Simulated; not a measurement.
# SnCl2: a trial structure relaxed, part 3 of 3

Aim: relax SnCl2 from this start, structure listed in a database for this formula (Pnma, No. 62), and see where it ends.

DFT PBE, scalar-relativistic, plane waves, PAW.

## (4) Relaxing again on a mesh for the new cell

Input file input.yaml:

```yaml
crystal:
  lattice:
    - [8.1367150303, 0.0, 0.0]
    - [0.0, 4.3037719621, 0.0]
    - [0.0, 0.0, 10.5076158067]
  atoms:
    - { symbol: Sn, position: [0.7722725467, 0.75, 0.544037497] }
    - { symbol: Sn, position: [0.2277274533, 0.25, 0.455962503] }
    - { symbol: Sn, position: [0.7277274533, 0.25, 0.044037497] }
    - { symbol: Sn, position: [0.2722725467, 0.75, 0.955962503] }
    - { symbol: Cl, position: [0.5073339108, 0.25, 0.8625101301] }
    - { symbol: Cl, position: [0.1450784778, 0.25, 0.0887793541] }
    - { symbol: Cl, position: [0.0073339108, 0.25, 0.6374898699] }
    - { symbol: Cl, position: [0.4926660892, 0.75, 0.1374898699] }
    - { symbol: Cl, position: [0.8549215222, 0.75, 0.9112206459] }
    - { symbol: Cl, position: [0.3549215222, 0.75, 0.5887793541] }
    - { symbol: Cl, position: [0.6450784778, 0.25, 0.4112206459] }
    - { symbol: Cl, position: [0.9926660892, 0.75, 0.3625101301] }
basis:
  ecutwfc: 420
kpoints:
  mp_grid: { grid: [4, 6, 2] }
hamiltonian:
  xc: pbe
scf:
  occupations: { method: gaussian, width: 0.02 }
output:
  forces: true
  stress: true
  eigenvalues: true
relax:
  adjacent_minimum: "off"
  f_tol: 0.01
  max_steps: 80
  cell: { stress_tol: 0.05 }
```

On the command line:

```sh
$ dft run input.yaml --threads 1 --pin off --max-ram 2560MiB --backend cpu --events-out ev --progress --plain --runs-dir out
```

Output:

```text
Warning: RAYON_NUM_THREADS=1 ignored (pool sized by the plan → 1); use --threads N
Engine: dft, aarch64-unknown-linux-gnu
Pseudopotentials: kind: paw
Pseudopotential: Sn, paw, valence charge 14, recommended cutoff 420 eV (normal), Sn.paw
Pseudopotential: Cl, paw, valence charge 7, recommended cutoff 420 eV (normal), Cl.paw
Functional definition: PBE
  parameter kappa = 0.804
  parameter beta = 0.06672455060314922
  exchange = pbe_x(kappa = kappa, mu = beta*pi^2/3)
  correlation = pbe_c(beta = beta)
Crystal: 12 atoms, lattice volume = 367.962 Å³
Basis set: ecut = 420 eV, 7199 PW (Γ), exchange–correlation on 120×60×144 points (8 copies of the dense FFT grid, shifted against one another)
Bands: 68, of which v1, the nominal top of the filled ones, is band 56 counted from 1 (55 counted from 0)
Symmetry: 8 space group operations
Space group: Pnma (ITA 62), of the structure as read, at distance tolerance 7.2e-5 Å
k-points: 24 of 48
Non-local potential: Sn, projectors of the file, l = 0: 2, l = 1: 2, l = 2: 2, l = 3: 2
Non-local potential: Cl, projectors of the file, l = 0: 2, l = 1: 2, l = 2: 2
PAW form: soft (Blöchl's): semilocal exchange-correlation on the pseudo side does not see the compensation charge
PAW one-centre angular grid: Sn, 590 points (default); XC on 64 Gauss nodes
PAW one-centre angular grid: Cl, 110 points (default); XC on 64 Gauss nodes
Initial density: superposition of atomic densities (neutral atoms: chi_scale 0, normalization atom), corrected by the library's trained network
Initial wavefunctions: pseudopotential atomic-orbital guess
Functional: x = pbe(κ = 0.804, μ = 0.2195149727645171), c = pbe(β = 0.06672455060314922)
SCF iter   1: F=—  HF=-32744.964003 eV  |F-HF|=—  |Δ(HF+E_count)|=         —  Δρ=9.76e-4  dr2=4.13e-3  ethr=1.77e-3  ⟨swp⟩=8.4  Hψ=7011  notcnv=0
preconditioner: auto → Resta (q_TF=auto, 2.238 Å⁻¹)  ε∞=2.9  [insulator: Δε(μ)=3.127 eV  Ē_g=14.845 eV  σ=0.020 eV  W_gap=1.00  n_scr=72 (ndim 8)  ℏωp=20.5 eV  f_vac=0.103  D(μ)=0.00/eV (n_scr^D=0)  ε∞_Penn≈2.9]
SCF iter   2: F=—  HF=-32744.961937 eV  |F-HF|=—  |Δ(HF+E_count)|=   2.07e-3  Δρ=5.27e-4  dr2=7.33e-4  ethr=3.68e-6  ⟨swp⟩=2.2  Hψ=3390  notcnv=0  defer=142
SCF iter   3: F=—  HF=-32744.962530 eV  |F-HF|=—  |Δ(HF+E_count)|=   5.93e-4  Δρ=2.03e-4  dr2=1.61e-4  ethr=6.55e-7  ⟨swp⟩=2.4  Hψ=2463  notcnv=0  defer=142
SCF iter   4: F=—  HF=-32744.962726 eV  |F-HF|=—  |Δ(HF+E_count)|=   1.96e-4  Δρ=4.89e-5  dr2=1.34e-5  ethr=1.44e-7  ⟨swp⟩=2.0  Hψ=2162  notcnv=0  defer=142
SCF iter   5: F=—  HF=-32744.962746 eV  |F-HF|=—  |Δ(HF+E_count)|=   2.05e-5  Δρ=1.53e-5  dr2=1.03e-6  ethr=1.20e-8  ⟨swp⟩=2.8  Hψ=2772  notcnv=0  defer=142
SCF iter   6: F=-32744.962748 eV  HF=-32744.962748 eV  |F-HF|=3.44e-8  |Δ(HF+E_count)|=   1.76e-6  Δρ=3.97e-6  dr2=9.29e-8  ethr=8.93e-11  ⟨swp⟩=8.4  Hψ=8062  notcnv=0
SCF 1 converged in 6 iterations: F = -32744.962748 eV  dr2 = 9.29e-8
relax step   1: F+E_penalty+E_count = -32744.96274794 eV  Δ(F+E_penalty+E_count) = +0.000e0 eV  max|allowed force component| = 2.739e-3 eV/Å  Δτ_max = 0.0000 Å  P = +0.010 GPa  Ω = 367.962 Å³  (6 SCF iters, dr2 threshold 1.00e-7 eV, accepted)
Initial density: handed on by an earlier stage of this run
Initial wavefunctions: pseudopotential atomic-orbital guess (no wavefunctions were taken with the density)
iter 1 solved again at ethr=1.81e-7 eV; its pass at ethr=3.10e-3 eV (dr2=2.03e-4 eV) is discarded
SCF iter   1: F=—  HF=-32744.962755 eV  |F-HF|=—  |Δ(HF+E_count)|=         —  Δρ=4.47e-6  dr2=1.06e-7  ethr=1.81e-7  ⟨swp⟩=3.0  Hψ=11199  notcnv=0
eigensolver tolerance schedule: the retry pair's looser diagonalisation over-reported the residual by 1912.22 of it (diagonalisation noise at 0.13 of the residual, at the tolerance the schedule requests for it); recorded, not acted on — ethr = c·dr2/N_el stays at c = 1.0e-1
preconditioner: auto → Resta (q_TF=auto, 2.238 Å⁻¹)  ε∞=2.9  [insulator: Δε(μ)=3.127 eV  Ē_g=14.842 eV  σ=0.020 eV  W_gap=1.00  n_scr=72 (ndim 8)  ℏωp=20.5 eV  f_vac=0.106  D(μ)=0.00/eV (n_scr^D=0)  ε∞_Penn≈2.9]
SCF iter   2: F=—  HF=-32744.962748 eV  |F-HF|=—  |Δ(HF+E_count)|=   6.96e-6  Δρ=2.07e-6  dr2=1.98e-8  ethr=9.46e-11  ⟨swp⟩=3.0  Hψ=3113  notcnv=0
SCF iter   3: F=—  HF=-32744.962748 eV  |F-HF|=—  |Δ(HF+E_count)|=   2.61e-8  Δρ=1.08e-6  dr2=7.17e-9  ethr=1.77e-11  ⟨swp⟩=2.8  Hψ=3176  notcnv=0
SCF iter   4: F=—  HF=-32744.962748 eV  |F-HF|=—  |Δ(HF+E_count)|=   1.71e-8  Δρ=2.58e-7  dr2=5.34e-10  ethr=6.40e-12  ⟨swp⟩=2.0  Hψ=2404  notcnv=0
SCF iter   5: F=-32744.962748 eV  HF=-32744.962748 eV  |F-HF|=1.09e-11  |Δ(HF+E_count)|=  8.15e-10  Δρ=1.04e-7  dr2=3.73e-11  ethr=1.00e-12  ⟨swp⟩=5.1  Hψ=5891  notcnv=0
SCF 2 converged in 5 iterations: F = -32744.962748 eV  dr2 = 3.73e-11
relax step   2: F+E_penalty+E_count = -32744.96274799 eV  Δ(F+E_penalty+E_count) = -4.439e-8 eV  max|allowed force component| = 2.742e-3 eV/Å  Δτ_max = 0.0000 Å  P = +0.010 GPa  Ω = 367.962 Å³  stress off target by 2.37e-2 GPa  SCF on the basis re-selected at this cell (its energy is not comparable with the rows above)  (5 SCF iters)
basis re-selected at this cell: Δ(F+E_penalty+E_count) = -4.439e-8 eV, ΔP = -0.000 GPa vs the last step (what re-selecting the basis moved, of the pressure what is left beyond the Pulay correction that the steps carried, after the strain that the cell walked since its last selection, with what the two solves' SCF thresholds leave and, on support functions, any second-order correction that the steps lacked; it is no measure of the basis error at this ecutwfc). This SCF's stress stands 2.37e-2 GPa from its target on what of the cell is left free (relax.cell.stress_tol is 5.00e-2 GPa) and its largest allowed force component is 2.74e-3 eV/Å (relax.f_tol is 1.00e-2 eV/Å): within both
SCF converged after 5 iterations
Free energy (F): -32744.962748 eV
Harris-Foulkes:  -32744.962748 eV  (|F-HF|=1.09e-11)
Internal energy: -32744.962748 eV  (E = F + TS)
E sigma→0 (E₀):  -32744.962748 eV
Fermi energy:    4.291736 eV
--- Per-component energies (eV) ---
  E_band       = -848.082409
  E_kinetic    = 2019.786083
  E_local      = -7352.349201  (includes V_loc(G=0)·N_el)
  E_nonlocal   = 95.241553
  E_hartree    = 3554.872050
  E_xc         = -2387.747168
  E_vxc        = -1357.952233  (∫ρ·V_xc dr)
  E_paw        = -21798.930819  (= ΣΔE_a)
  E_vpaw       = -1362.553420  (= ΣTr[D̂ρ^β])
  E_aug_tail   = 0.000724  (compensation charges beyond the density's cutoff)
  E_ewald      = -6875.835969
  E_smearing   = -0.000000  (= −TS)
  E_closure    = 0.000000  (closes the sum)
  Σ components = -32744.962748   (vs F -32744.962748, Δ=0.00e0)
--- Forces (eV/Å), atoms counted from 1 ---
  atom   1  Sn    -0.00274158     0.00000000     0.00118696
  atom   2  Sn     0.00274158     0.00000000    -0.00118696
  atom   3  Sn     0.00274158     0.00000000     0.00118696
  atom   4  Sn    -0.00274158     0.00000000    -0.00118696
  atom   5  Cl    -0.00147671     0.00000000    -0.00167471
  atom   6  Cl     0.00026958     0.00000000     0.00098405
  atom   7  Cl    -0.00147671     0.00000000     0.00167471
  atom   8  Cl     0.00147671    -0.00000000     0.00167471
  atom   9  Cl    -0.00026958     0.00000000    -0.00098405
  atom  10  Cl    -0.00026958     0.00000000     0.00098405
  atom  11  Cl     0.00026958     0.00000000    -0.00098405
  atom  12  Cl     0.00147671    -0.00000000    -0.00167471
  max |Σ_I F_I| component: 5.10e-18 eV/Å
--- Stress (GPa, compression-positive) ---
        0.008653       0.000000       0.000000
        0.000000      -0.003719       0.000000
        0.000000       0.000000       0.023709
  P = ⅓ Tr σ = 0.0095 GPa (0.095 kbar)
--- Band table (eV; the first three rows and the last of 24) ---
  k-point 0: bands = ["-17.5250", "-17.5250", "-17.5233", "-17.5233", "-17.5212", "-17.5211", "-17.5186", "-17.5184", "-17.5164", "-17.5160", "-17.5092", "-17.5090", "-17.4914", "-17.4912", "-17.4907", "-17.4902", "-17.4818", "-17.4817", "-17.4787", "-17.4786", "-11.4423", "-11.3313", "-10.9564", "-10.8505", "-10.8451", "-10.7498", "-10.7001", "-10.5943", "-3.1888", "-3.0646", "-2.3273", "-2.2175", "-0.4171", "-0.0552", "-0.0393", "0.1518", "0.3659", "0.7266", "0.7298", "0.7587", "0.7651", "0.7787", "0.9470", "1.0278", "1.1119", "1.2286", "1.2402", "1.3543", "1.4114", "1.4121", "1.4996", "1.7690", "1.8962", "2.5004", "2.6007", "2.6587", "5.8884", "6.0823", "6.4828", "6.5920", "6.7928", "7.0085", "7.2183", "7.2747", "7.7770", "7.9217", "7.9602", "8.0901"]
  k-point 1: bands = ["-17.5250", "-17.5250", "-17.5233", "-17.5233", "-17.5212", "-17.5212", "-17.5185", "-17.5185", "-17.5162", "-17.5162", "-17.5091", "-17.5091", "-17.4913", "-17.4913", "-17.4904", "-17.4904", "-17.4817", "-17.4817", "-17.4787", "-17.4787", "-11.3926", "-11.3926", "-10.8977", "-10.8977", "-10.8144", "-10.8144", "-10.6302", "-10.6302", "-3.1360", "-3.1360", "-2.2532", "-2.2532", "-0.3107", "-0.3107", "0.0464", "0.0464", "0.5451", "0.5451", "0.7689", "0.7689", "0.7885", "0.7885", "1.0751", "1.0751", "1.1219", "1.1219", "1.1797", "1.1797", "1.4217", "1.4217", "1.8330", "1.8330", "2.0864", "2.0864", "2.6457", "2.6457", "5.9650", "5.9650", "6.6206", "6.6206", "6.8243", "6.8243", "7.2250", "7.2250", "7.8525", "7.8525", "8.0317", "8.0317"]
  k-point 2: bands = ["-17.5262", "-17.5261", "-17.5241", "-17.5240", "-17.5218", "-17.5217", "-17.5215", "-17.5214", "-17.5135", "-17.5132", "-17.5064", "-17.5063", "-17.4904", "-17.4904", "-17.4903", "-17.4900", "-17.4824", "-17.4823", "-17.4799", "-17.4798", "-11.3735", "-11.2737", "-10.9226", "-10.8273", "-10.8171", "-10.7311", "-10.7067", "-10.6210", "-3.2189", "-3.1147", "-2.4729", "-2.3274", "-0.3520", "-0.1892", "-0.1440", "-0.0977", "0.0941", "0.1870", "0.5066", "0.5478", "0.7187", "0.7990", "0.8281", "0.8341", "1.1477", "1.2636", "1.3692", "1.4398", "1.4434", "1.4770", "1.8386", "1.8670", "2.1587", "2.4988", "2.6289", "2.7134", "6.3175", "6.4175", "6.4248", "6.8742", "6.8764", "7.0808", "7.1585", "7.6155", "7.7096", "7.8481", "7.8752", "7.9419"]
  k-point 23: bands = ["-17.5365", "-17.5365", "-17.5365", "-17.5365", "-17.5186", "-17.5186", "-17.5186", "-17.5186", "-17.5021", "-17.5021", "-17.5021", "-17.5021", "-17.4877", "-17.4877", "-17.4877", "-17.4877", "-17.4837", "-17.4837", "-17.4837", "-17.4837", "-10.9657", "-10.9657", "-10.9657", "-10.9657", "-10.7021", "-10.7021", "-10.7021", "-10.7021", "-3.1297", "-3.1297", "-3.1297", "-3.1297", "-0.4947", "-0.4947", "-0.4947", "-0.4947", "0.1580", "0.1580", "0.1580", "0.1580", "0.7591", "0.7591", "0.7591", "0.7591", "1.4071", "1.4071", "1.4071", "1.4071", "1.5051", "1.5051", "1.5051", "1.5051", "2.3692", "2.3692", "2.3692", "2.3692", "6.7161", "6.7161", "6.7161", "6.7161", "7.7087", "7.7087", "7.7087", "7.7087", "8.1496", "8.1496", "8.1496", "8.1496"]
--- Relaxed structure (1 steps of the walk, 1 accepted, 1 SCFs on fresh bases) ---
  F+E_penalty+E_count = -32744.96274799 eV   max|allowed force component| = 2.742e-3 eV/Å   (the final SCF, on the basis selected at the relaxed cell)
  cell:  # Å, volume = 367.9616 Å³
    - [8.1367150303, 0.0, 0.0]
    - [0.0, 4.3037719621, 0.0]
    - [0.0, 0.0, 10.5076158067]
  atoms:
    - { symbol: Sn, position: [0.7722725467, 0.75, 0.5440374970000001] }
    - { symbol: Sn, position: [0.2277274533, 0.25, 0.4559625030000001] }
    - { symbol: Sn, position: [0.7277274533, 0.25, 0.04403749700000001] }
    - { symbol: Sn, position: [0.2722725467, 0.75, 0.9559625030000001] }
    - { symbol: Cl, position: [0.5073339108, 0.25, 0.8625101301] }
    - { symbol: Cl, position: [0.1450784778, 0.25, 0.08877935410000001] }
    - { symbol: Cl, position: [0.0073339108, 0.25, 0.6374898699000001] }
    - { symbol: Cl, position: [0.4926660892, 0.75, 0.1374898699] }
    - { symbol: Cl, position: [0.8549215222, 0.75, 0.9112206459] }
    - { symbol: Cl, position: [0.3549215222, 0.75, 0.5887793541] }
    - { symbol: Cl, position: [0.6450784778, 0.25, 0.4112206459000001] }
    - { symbol: Cl, position: [0.9926660892, 0.75, 0.36251013010000005] }
```

It took 61 s on 1 thread of Arm Neoverse V2, shared host; peak memory 0.76 GiB.

Relaxation path:

| step | energy from step 1 (eV/cell) | largest force component (eV/Å) | pressure (GPa) | volume (Å³) |
| --- | --- | --- | --- | --- |
| 1 | 0.0000 | 0.0027 | 0.01 | 367.96 |
| 2 | 0.0000 | 0.0027 | 0.01 | 367.96 |

Step 1 is the start. Step 2 repeats the geometry before it on a plane-wave basis chosen anew for that cell, so its energy need not be comparable with the rows above.

|  | before | after | change |
| --- | --- | --- | --- |
| a (Å) | 8.137 | 8.137 | 0.0 % |
| b (Å) | 4.304 | 4.304 | 0.0 % |
| c (Å) | 10.508 | 10.508 | 0.0 % |
| volume (Å³/atom) | 30.66 | 30.66 | 0.0 % |
| shortest distance (Å) | 2.618 | 2.618 | 0.0 % |
| space group (0.01 Å) | Pnma | Pnma | same |

The run keeps the 8 symmetry operations of the start, so it could not have lowered the symmetry.

## (5) Variant: ecutwfc 18.4 Ry

input.yaml, as its differences from that of step 4:

```diff
@@ -19,3 +19,3 @@
 basis:
-  ecutwfc: 420
+  ecutwfc: "18.4 Ry"
 kpoints:
@@ -28,8 +28,3 @@
   forces: true
+  eigenvalues: true
   stress: true
-  eigenvalues: true
-relax:
-  adjacent_minimum: "off"
-  f_tol: 0.01
-  max_steps: 80
-  cell: { stress_tol: 0.05 }
```

On the command line:

```sh
$ dft run input.yaml --threads 1 --pin off --max-ram 2560MiB --backend cpu --events-out ev --progress --plain --runs-dir out
```

Output (excerpt; [...] marks lines left out):

```text
Warning: basis.ecutwfc = 250.34475346308957 eV is below the records' recommended 420 eV, and the density's cutoff is lower with it unless basis.ecutrho_ratio is high enough to keep the records' density cutoff: compare with a run at a higher cutoff
Warning: RAYON_NUM_THREADS=1 ignored (pool sized by the plan → 1); use --threads N
[...]
Pseudopotentials: kind: paw
Pseudopotential: Sn, paw, valence charge 14, recommended cutoff 420 eV (normal), Sn.paw
Pseudopotential: Cl, paw, valence charge 7, recommended cutoff 420 eV (normal), Cl.paw
Functional definition: PBE
[...]
  atom   2  Sn     0.00388539     0.00000000    -0.07724792
  atom   3  Sn     0.00388539     0.00000000     0.07724792
  atom   4  Sn    -0.00388539     0.00000000    -0.07724792
  atom   5  Cl    -0.04907994     0.00000000    -0.03274703
  atom   6  Cl    -0.01641884     0.00000000     0.03181517
  atom   7  Cl    -0.04907994     0.00000000     0.03274703
  atom   8  Cl     0.04907994     0.00000000     0.03274703
[...]
--- Stress (GPa, compression-positive) ---
        0.110765       0.000000       0.000000
        0.000000       0.083628       0.000000
        0.000000       0.000000       0.155550
  P = ⅓ Tr σ = 0.1166 GPa (1.166 kbar)
--- Band table (eV; the first three rows and the last of 24) ---
[...]
```

Wall time 15 s (1 thread of Arm Neoverse V2, shared host); peak memory 0.5 GiB.

| run | ending | energy change | pressure (GPa) | gap (eV) | force (eV/Å) | cycles | time |
| --- | --- | --- | --- | --- | --- | --- | --- |
| step 4 | converged | 0 | 0.0 | 3.13 | 0.00 | - | 61 s |
| variant | converged | +203.1 meV/atom | 0.1 | 3.16 | 0.08 | 7 | 15 s |

Changing the cutoff moves the energy by +203.1 meV/atom, and the gap on the mesh goes from 3.13 to 3.16 eV and the largest force goes from 0.00 to 0.08 eV/Å. The lower cutoff gives the higher energy: the smaller basis describes the state less well. The log warns that the cutoff is under what these potentials recommend, so the shift is basis error. The variant is not converged in its settings.

## (6) Results

What follows sums up all 3 parts. Changes of volume or cell count from the first structure of part 1.

Formation energies count from the elements, computed with the same settings in runs not shown here.

```
                          quantity                                                                       value
                              cell  a = 8.137 Å, b = 4.304 Å, c = 10.508 Å, α = 90.00°, β = 90.00°, γ = 90.00°
                       space group                                                               Pnma (No. 62)
                            volume                                                               30.66 Å³/atom
                   gap on the mesh                                                                     3.13 eV
formation energy from the elements                                                              -1.047 eV/atom
```

In words: The space group stayed Pnma, and from the first guess the volume went from 27.74 to 30.66 Å³/atom. With -1.05 eV/atom it lies under the elements, which doesn't yet make it stable against other compounds of them.

These are semilocal Kohn-Sham gaps, which aren't the measured quantity. Such gaps usually fall short of the measured ones.
